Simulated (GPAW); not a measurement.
# MoRh (Pmma) in GPAW: a series of runs

One crystal, MoRh, is run at these levels: PBEsol, LDA; tasks: band structure, equation of state.

Everything below comes from runs of GPAW 26.7.0. Logs are shortened: lines on timing, memory, paths and dates and some standing lists are left out, and cuts for length are marked. The log counts tension as positive stress, the text compression.

## (1) Starting point

It takes space group Pmma (No. 51, orthorhombic). The conventional cell has a = 4.416 Å, b = 2.735 Å, c = 4.813 Å, α = 90.00°, β = 90.00°, γ = 90.00°. Around Rh (site symmetry mm2) lie 8 Mo at 2.70 to 2.78 Å and 4 Rh at 2.73 to 2.77 Å. Mo (site symmetry mm2) is surrounded by 8 Rh at 2.70 to 2.78 Å and 4 Mo at 2.73 to 2.75 Å.

The cell comes from a database or a generator and needn't be the stable form of this composition.

## (2) Band structure, PBEsol

Input file run.py:

```python
from ase import Atoms
from ase.dft.bandgap import bandgap
from ase.io import write
from ase.units import GPa
from gpaw import GPAW, PW, setup_paths

setup_paths.insert(0, '.')

atoms = Atoms(['Rh', 'Rh', 'Mo', 'Mo'],
              cell=[[4.41579102, 0.0, 0.0],
                    [0.0, 2.73491407, 0.0],
                    [0.0, 0.0, 4.8131627]],
              scaled_positions=[[0.25, 0.5, 0.32661583],
                                [0.75, 0.5, 0.67338417],
                                [0.25, 0.0, 0.82912603],
                                [0.75, 0.0, 0.17087397]],
              pbc=True)

calc = GPAW(mode=PW(600),
            xc='PBEsol',
            kpts={'size': (4, 6, 4), 'gamma': True},
            occupations={'name': 'fermi-dirac', 'width': 0.05},
            nbands=51,
            convergence={'density': 1e-05, 'energy': 1e-05},
            maxiter=150,
            txt='gpaw.txt')
atoms.calc = calc
energy = atoms.get_potential_energy()
forces = atoms.get_forces()
stress = atoms.get_stress()
calc.write('gs.gpw')
write('result.traj', atoms)
print(f'Energy: {energy:.6f} eV')
print('Forces (eV/A):')
print(forces.round(4))
print('Stress (GPa):', (stress / GPa).round(3))
print('Fermi level:', round(calc.get_fermi_level(), 4), 'eV')
print(f'Gap: {bandgap(calc)[0]:.4f} eV, direct: {bandgap(calc, direct=True)[0]:.4f} eV')

path = atoms.cell.bandpath('GXSYGZURTZ,YT,UX,SR', npoints=100, eps=1e-4)
bs_calc = calc.fixed_density(kpts=path, symmetry='off', nbands=70,
                             convergence={'bands': 'CBM+6.0', 'eigenstates': 1e-6}, txt='bands.txt')
bs = bs_calc.band_structure()
bs.write('bs.json')
print(f'Gap on the path: {bandgap(bs_calc)[0]:.4f} eV')
```

Potentials or basis: PAW data sets generated in the run's folder for this functional, pw.

On the command line:

```bash
gpaw-setup -f PBEsol Mo Rh
OMP_NUM_THREADS=1 python run.py
```

gpaw.txt:

```text
__  _  _
 | _ |_)|_||  |
 |__||  | ||/\| - 26.7.0

Input parameters:
  mode=PW(ecut=600.0),
  convergence={'density': 1e-05, 'energy': 1e-05},
  kpts=MonkhorstPack(size=(4, 6, 4), gamma=True),
  maxiter=150,
  nbands=51,
  occupations=Occupations(name='fermi-dirac', width=0.05),
  xc=XC(name='PBEsol')

Diagonalizing LCAO Hamiltonian
Converting LCAO to pw mode
   .----------.
  /|          |
 * |          |
 | |Mo    Rh  |
 | |          |
 | | Rh       |
 | .----------.
 |/      Mo  /
 *----------*

Atoms  # Å, Bohr magnetons
|   | symbol |        x |        y |        z |    initial magnetic moments |
|---|--------|----------|----------|----------|-----------------------------|
| 0 |     Rh | 1.103948 | 1.367457 | 1.572055 | ( 0.0000,  0.0000,  0.0000) |
| 1 |     Rh | 3.311843 | 1.367457 | 3.241108 | ( 0.0000,  0.0000,  0.0000) |
| 2 |     Mo | 1.103948 | 0.000000 | 3.990718 | ( 0.0000,  0.0000,  0.0000) |
| 3 |     Mo | 3.311843 | 0.000000 | 0.822444 | ( 0.0000,  0.0000,  0.0000) |

Unit cell  # Å
| periodic |        x |        y |        z |  lengths |    angles |
|----------|----------|----------|----------|----------|-----------|
|      yes | 4.415791 | 0.000000 | 0.000000 | 4.415791 | 90.000000 |
|      yes | 0.000000 | 2.734914 | 0.000000 | 2.734914 | 90.000000 |
|      yes | 0.000000 | 0.000000 | 4.813163 | 4.813163 | 90.000000 |

Number of symmetries: 4
Symmetry operations  # r_c * U_cc + t_c -> r_c
|   | kind |            matrix            |
|---|------|------------------------------|
| 0 |  E   |  1, 0, 0,  0, 1, 0,  0, 0, 1 |
| 1 |  σ   |  1, 0, 0,  0,-1, 0,  0, 0, 1 |
| 2 |  C2  | -1, 0, 0,  0, 1, 0,  0, 0,-1 |
| 3 |  i   | -1, 0, 0,  0,-1, 0,  0, 0,-1 |

BZ-sampling:
  Number of BZ points: 96
  Number of IBZ points: 40

  Monkhorst-Pack size: [4, 6, 4]
  Monkhorst-Pack shift: [0.125, 0.08333333333333333, 0.125]

K-points  # in reciprocal-cell coordinates
|     |                                coordinates |     weight |
|-----|--------------------------------------------|------------|
|   0 | (  0.00000000,   0.00000000,   0.00000000) | 0.01041667 |
|   1 | (  0.00000000,   0.00000000,   0.25000000) | 0.02083333 |
|   2 | (  0.00000000,   0.00000000,   0.50000000) | 0.01041667 |
|   3 | (  0.00000000,   0.16666667,   0.00000000) | 0.02083333 |
|   4 | (  0.00000000,   0.16666667,   0.25000000) | 0.04166667 |
|   5 | (  0.00000000,   0.16666667,   0.50000000) | 0.02083333 |
|   6 | (  0.00000000,   0.33333333,   0.00000000) | 0.02083333 |
|   7 | (  0.00000000,   0.33333333,   0.25000000) | 0.04166667 |
|   8 | (  0.00000000,   0.33333333,   0.50000000) | 0.02083333 |
|   9 | (  0.00000000,   0.50000000,   0.00000000) | 0.01041667 |
| ... |                                            |            |
|  39 | (  0.50000000,   0.50000000,   0.50000000) | 0.01041667 |

Plane wave coefficients: 1968
Cutoff: 600.0 eV

Spin-components: 1 (collinear spins)
Bands:           51
Projectors:      24
Spin-degeneracy: 2
Datatype:        complex128

Parallelization:
  kpt:    1
  domain: 1
  band:   1

Density:
  Valence electrons: 58.0
  Components: 1
  Grid points: [25 16 28]
  Charge: 0.0  # |e|

Potential:
  Grid points: [25 16 28]

species:
  Rh:
    name:    Rhodium
    Z:       45.0
    valence: 15
    core:    30
    charge:  0.0  # [|e|]
    compensation charges:
      type: gauss
      rc: 0.38  # [Å]
      lmax: 2
    cutoffs:
      filter: 2.48  # [Å]
      core: 2.35  # [Å]
    projectors
    | kind |    occ | energy [eV] | rcut [Å] |
    |------|--------|-------------|----------|
    |   5s |  1.000 |      -4.322 |    1.270 |
    |   4p |  6.000 |     -50.387 |    1.381 |
    |   5p |  0.000 |      -0.797 |    1.381 |
    |   4d |  8.000 |      -5.955 |    1.244 |
    |    s |        |      22.889 |    1.270 |
    |    d |        |      21.257 |    1.244 |

    Using partial waves for Rh as LCAO basis

  Mo:
    name:    Molybdenum
    Z:       42.0
    valence: 14
    core:    28
    charge:  0.0  # [|e|]
    compensation charges:
      type: gauss
      rc: 0.38  # [Å]
      lmax: 2
    cutoffs:
      filter: 2.16  # [Å]
      core: 1.42  # [Å]
    projectors
    | kind |    occ | energy [eV] | rcut [Å] |
    |------|--------|-------------|----------|
    |   4s |  2.000 |     -64.262 |    1.238 |
    |   5s |  1.000 |      -4.116 |    1.238 |
    |   4p |  6.000 |     -38.461 |    1.296 |
    |   5p |  0.000 |      -1.012 |    1.296 |
    |   4d |  5.000 |      -3.770 |    1.296 |
    |    d |        |      23.442 |    1.296 |

    Using partial waves for Mo as LCAO basis

Reference energy: -480288.745360  # eV

eigensolver:
  PPCG
  Converge bands: occupied
  niter=2

density mixing:
  MSR1-Mixer
  Pratt-step length: 0.05
  Maximum mixing coefficient: 0.75
  Old densities: 10
  SVD Regularization: 0.005
  Good broyden scale: 1.0
  Trust region scale: 1.0
  Backstep threshold: 4.0
  History deletion threshold: 6.0
  Fourier metric: weight=20.0, sigma=0.015

occupation numbers:
  Fermi-Dirac:
    width: 0.0500  # eV

poisson solver:
  ecut: 4800.0  # eV

xc functional:
  name: PBEsol with 2 nearest neighbor stencil

convergence criteria:
- Maximum integral of absolute [dens]ity change: 1e-05 electrons / valence electron
- Maximum [total energy] change in last 3 cyles: 1e-05 eV / valence electron
- Maximum integral of absolute [eigenst]ate change: 4e-08 eV^2 / valence electron
maximum number of iterations: 150

SCF iterations
|iter     | |      energy | eigst |  dens |
|---------|-|-------------|-------|-------|
|iter:   1| |  -44.562548 | +0.45 |       |
|iter:   2| |  -44.122780 | -1.58 | -1.05 |
|iter:   3| |  -48.950195 | -0.60 | -1.07 |
|iter:   4| |  -44.360281 | -0.78 | -0.92 |
|iter:   5| |  -41.507226 | -1.58 | -1.00 |
|iter:   6| |  -41.419954 | -2.89 | -1.78 |
|iter:   7| |  -41.422938 | -3.46 | -2.41 |
|iter:   8| |  -41.422156 | -4.21 | -2.67 |
|iter:   9| |  -41.422246 | -4.99 | -3.60 |
|iter:  10| |  -41.422267c| -5.64 | -4.02 |
|iter:  11| |  -41.422270c| -6.33 | -4.46 |
|iter:  12| |  -41.422270c| -7.07 | -4.73 |
|iter:  13| |  -41.422270c| -7.89c| -5.16c|

Converged in 13 steps
Energy contributions relative to reference atoms: (reference = -480288.745360)

Energy contributions:
  Kinetic:         -43.970476
  Coulomb:          26.699762
  Zero:             -0.604897
  External:          0.000000
  Xc:              -23.533820
  Entropy:          -0.025678
  Spinorbit:         0.000000
  ----------------------------
  Free energy:     -41.435109
  Extrapolated:    -41.422270

dipole moment: (0.000002, -20.509029, 0.000002)  # |e|*Ang

Fermi level: 12.551
Eigenvalues  # (at kpt = [0.000, 0.000, 0.000])
| band index |      eig [eV] | occ [0-2] |
|------------|---------------|-----------|
|          0 |       -48.317 |     2.000 |
|        ... |               |           |
|         22 |        10.390 |     2.000 |
|         23 |        10.789 |     2.000 |
|         24 |        10.987 |     2.000 |
|         25 |        11.168 |     2.000 |
|         26 |        11.288 |     2.000 |
|         27 |        11.675 |     2.000 |
[... 8 lines left out ...]
|         36 |        17.154 |     0.000 |
|         37 |        18.970 |     0.000 |
|        ... |               |           |
|         50 |        35.144 |     0.000 |

No gap
No difference between direct/indirect transitions

Forces  # eV/Ang
|        x |       y |        z |
|----------|---------|----------|
|  0.00004 | 0.00000 | -0.08257 |  # Rh   0
| -0.00004 | 0.00000 |  0.08257 |  # Rh   1
| -0.00005 | 0.00000 | -0.02829 |  # Mo   2
|  0.00005 | 0.00000 |  0.02829 |  # Mo   3

Stress tensor  # eV/Ang^3
|         x |        y |         z |
|-----------|----------|-----------|
|  0.021011 | 0.000000 | -0.000000 |
|  0.000000 | 0.040303 |  0.000000 |
| -0.000000 | 0.000000 |  0.033225 |

# Writing to gs.gpw (mode='')
```

It took 3.8 min on 1 thread of Arm Neoverse V1, shared host; peak memory 0.54 GiB.

What came out:

| Item | Value |
| --- | --- |
| Free energy | -41.4351 eV |
| Pressure | -5.0 GPa |
| Largest force | 0.083 eV/Å |
| Band gap along the path | none (metal or under the smearing width) |

Forces in eV/Å, atoms in the order of the input:
```
Rh   0.000  0.000 -0.083
Rh   0.000  0.000  0.083
Mo   0.000  0.000 -0.028
Mo   0.000  0.000  0.028
```

Levels at the corners of the path, in eV from the Fermi level:
| point | band 27 | band 28 | band 29 | band 30 | band 31 | band 32 |
| --- | --- | --- | --- | --- | --- | --- |
| Γ | -1.26 | -0.88 | -0.85 | -0.43 | 1.41 | 2.05 |
| X | -0.99 | -0.86 | -0.48 | 0.67 | 1.44 | 1.91 |
| S | -1.36 | -1.36 | 0.03 | 0.03 | 1.28 | 1.28 |
| Y | -1.05 | -1.05 | 0.67 | 0.67 | 1.30 | 1.30 |
| Γ | -1.26 | -0.88 | -0.85 | -0.43 | 1.41 | 2.05 |
| Z | -1.35 | -1.04 | -0.97 | -0.93 | -0.47 | 0.89 |
| U | -0.97 | -0.31 | 1.24 | 1.45 | 1.49 | 3.06 |
| R | 0.46 | 0.46 | 1.52 | 1.52 | 1.60 | 1.60 |
| T | -1.37 | -1.37 | -1.04 | -1.04 | 1.24 | 1.24 |
| Z | -1.35 | -1.04 | -0.97 | -0.93 | -0.47 | 0.89 |
| Y | -1.05 | -1.05 | 0.67 | 0.67 | 1.30 | 1.30 |
| T | -1.37 | -1.37 | -1.04 | -1.04 | 1.24 | 1.24 |
| U | -0.97 | -0.31 | 1.24 | 1.45 | 1.49 | 3.06 |
| X | -0.99 | -0.86 | -0.48 | 0.67 | 1.44 | 1.91 |
| S | -1.36 | -1.36 | 0.03 | 0.03 | 1.28 | 1.28 |
| R | 0.46 | 0.46 | 1.52 | 1.52 | 1.60 | 1.60 |

Caveat: the k mesh is coarse (spacing up to 0.38 Å⁻¹), so the values aren't converged.

## (3) Band structure, LDA

Edit run.py of step 2 so:

```diff
@@ -4,5 +4,3 @@
 from ase.units import GPa
-from gpaw import GPAW, PW, setup_paths
-
-setup_paths.insert(0, '.')
+from gpaw import GPAW, PW
 
@@ -19,3 +17,3 @@
 calc = GPAW(mode=PW(600),
-            xc='PBEsol',
+            xc='LDA',
             kpts={'size': (4, 6, 4), 'gamma': True},
```

Potentials or basis: the program's PAW data sets (release 1.2.1) made for this functional, pw.

On the command line:

```bash
OMP_NUM_THREADS=1 python run.py
```

Run time: 3.6 min. Hardware: 1 thread of Arm Neoverse V1, shared host; peak memory 0.53 GiB.

The run converged. Its results:

```
Free energy             : -43.4917 eV
Pressure                : -11.1 GPa
Largest force           : 0.110 eV/Å
Band gap along the path : none (metal or under the smearing width)
```

Forces on the atoms (eV/Å):
```
Rh   0.000  0.000 -0.110
Rh   0.000  0.000  0.110
Mo   0.000  0.000 -0.030
Mo   0.000  0.000  0.030
```

Stress tensor (GPa, compression positive):
```
 -9.72   0.00   0.00
  0.00 -12.45   0.00
  0.00   0.00 -11.06
```

Levels at the corners of the path, in eV from the Fermi level:
| point | band 27 | band 28 | band 29 | band 30 | band 31 | band 32 |
| --- | --- | --- | --- | --- | --- | --- |
| Γ | -1.27 | -0.88 | -0.83 | -0.44 | 1.44 | 2.05 |
| X | -1.00 | -0.85 | -0.49 | 0.66 | 1.43 | 1.90 |
| S | -1.37 | -1.37 | 0.02 | 0.02 | 1.28 | 1.28 |
| Y | -1.06 | -1.06 | 0.67 | 0.67 | 1.30 | 1.30 |
| Γ | -1.27 | -0.88 | -0.83 | -0.44 | 1.44 | 2.05 |
| Z | -1.36 | -1.04 | -0.98 | -0.94 | -0.46 | 0.88 |
| U | -0.97 | -0.31 | 1.23 | 1.45 | 1.48 | 3.06 |
| R | 0.46 | 0.46 | 1.52 | 1.52 | 1.62 | 1.62 |
| T | -1.37 | -1.37 | -1.05 | -1.05 | 1.23 | 1.23 |
| Z | -1.36 | -1.04 | -0.98 | -0.94 | -0.46 | 0.88 |
| Y | -1.06 | -1.06 | 0.67 | 0.67 | 1.30 | 1.30 |
| T | -1.37 | -1.37 | -1.05 | -1.05 | 1.23 | 1.23 |
| U | -0.97 | -0.31 | 1.23 | 1.45 | 1.48 | 3.06 |
| X | -1.00 | -0.85 | -0.49 | 0.66 | 1.43 | 1.90 |
| S | -1.37 | -1.37 | 0.02 | 0.02 | 1.28 | 1.28 |
| R | 0.46 | 0.46 | 1.52 | 1.52 | 1.62 | 1.62 |

Caveat: the k mesh is coarse (spacing up to 0.38 Å⁻¹), so the values aren't converged.

(Part 1 of 2 ends here.)
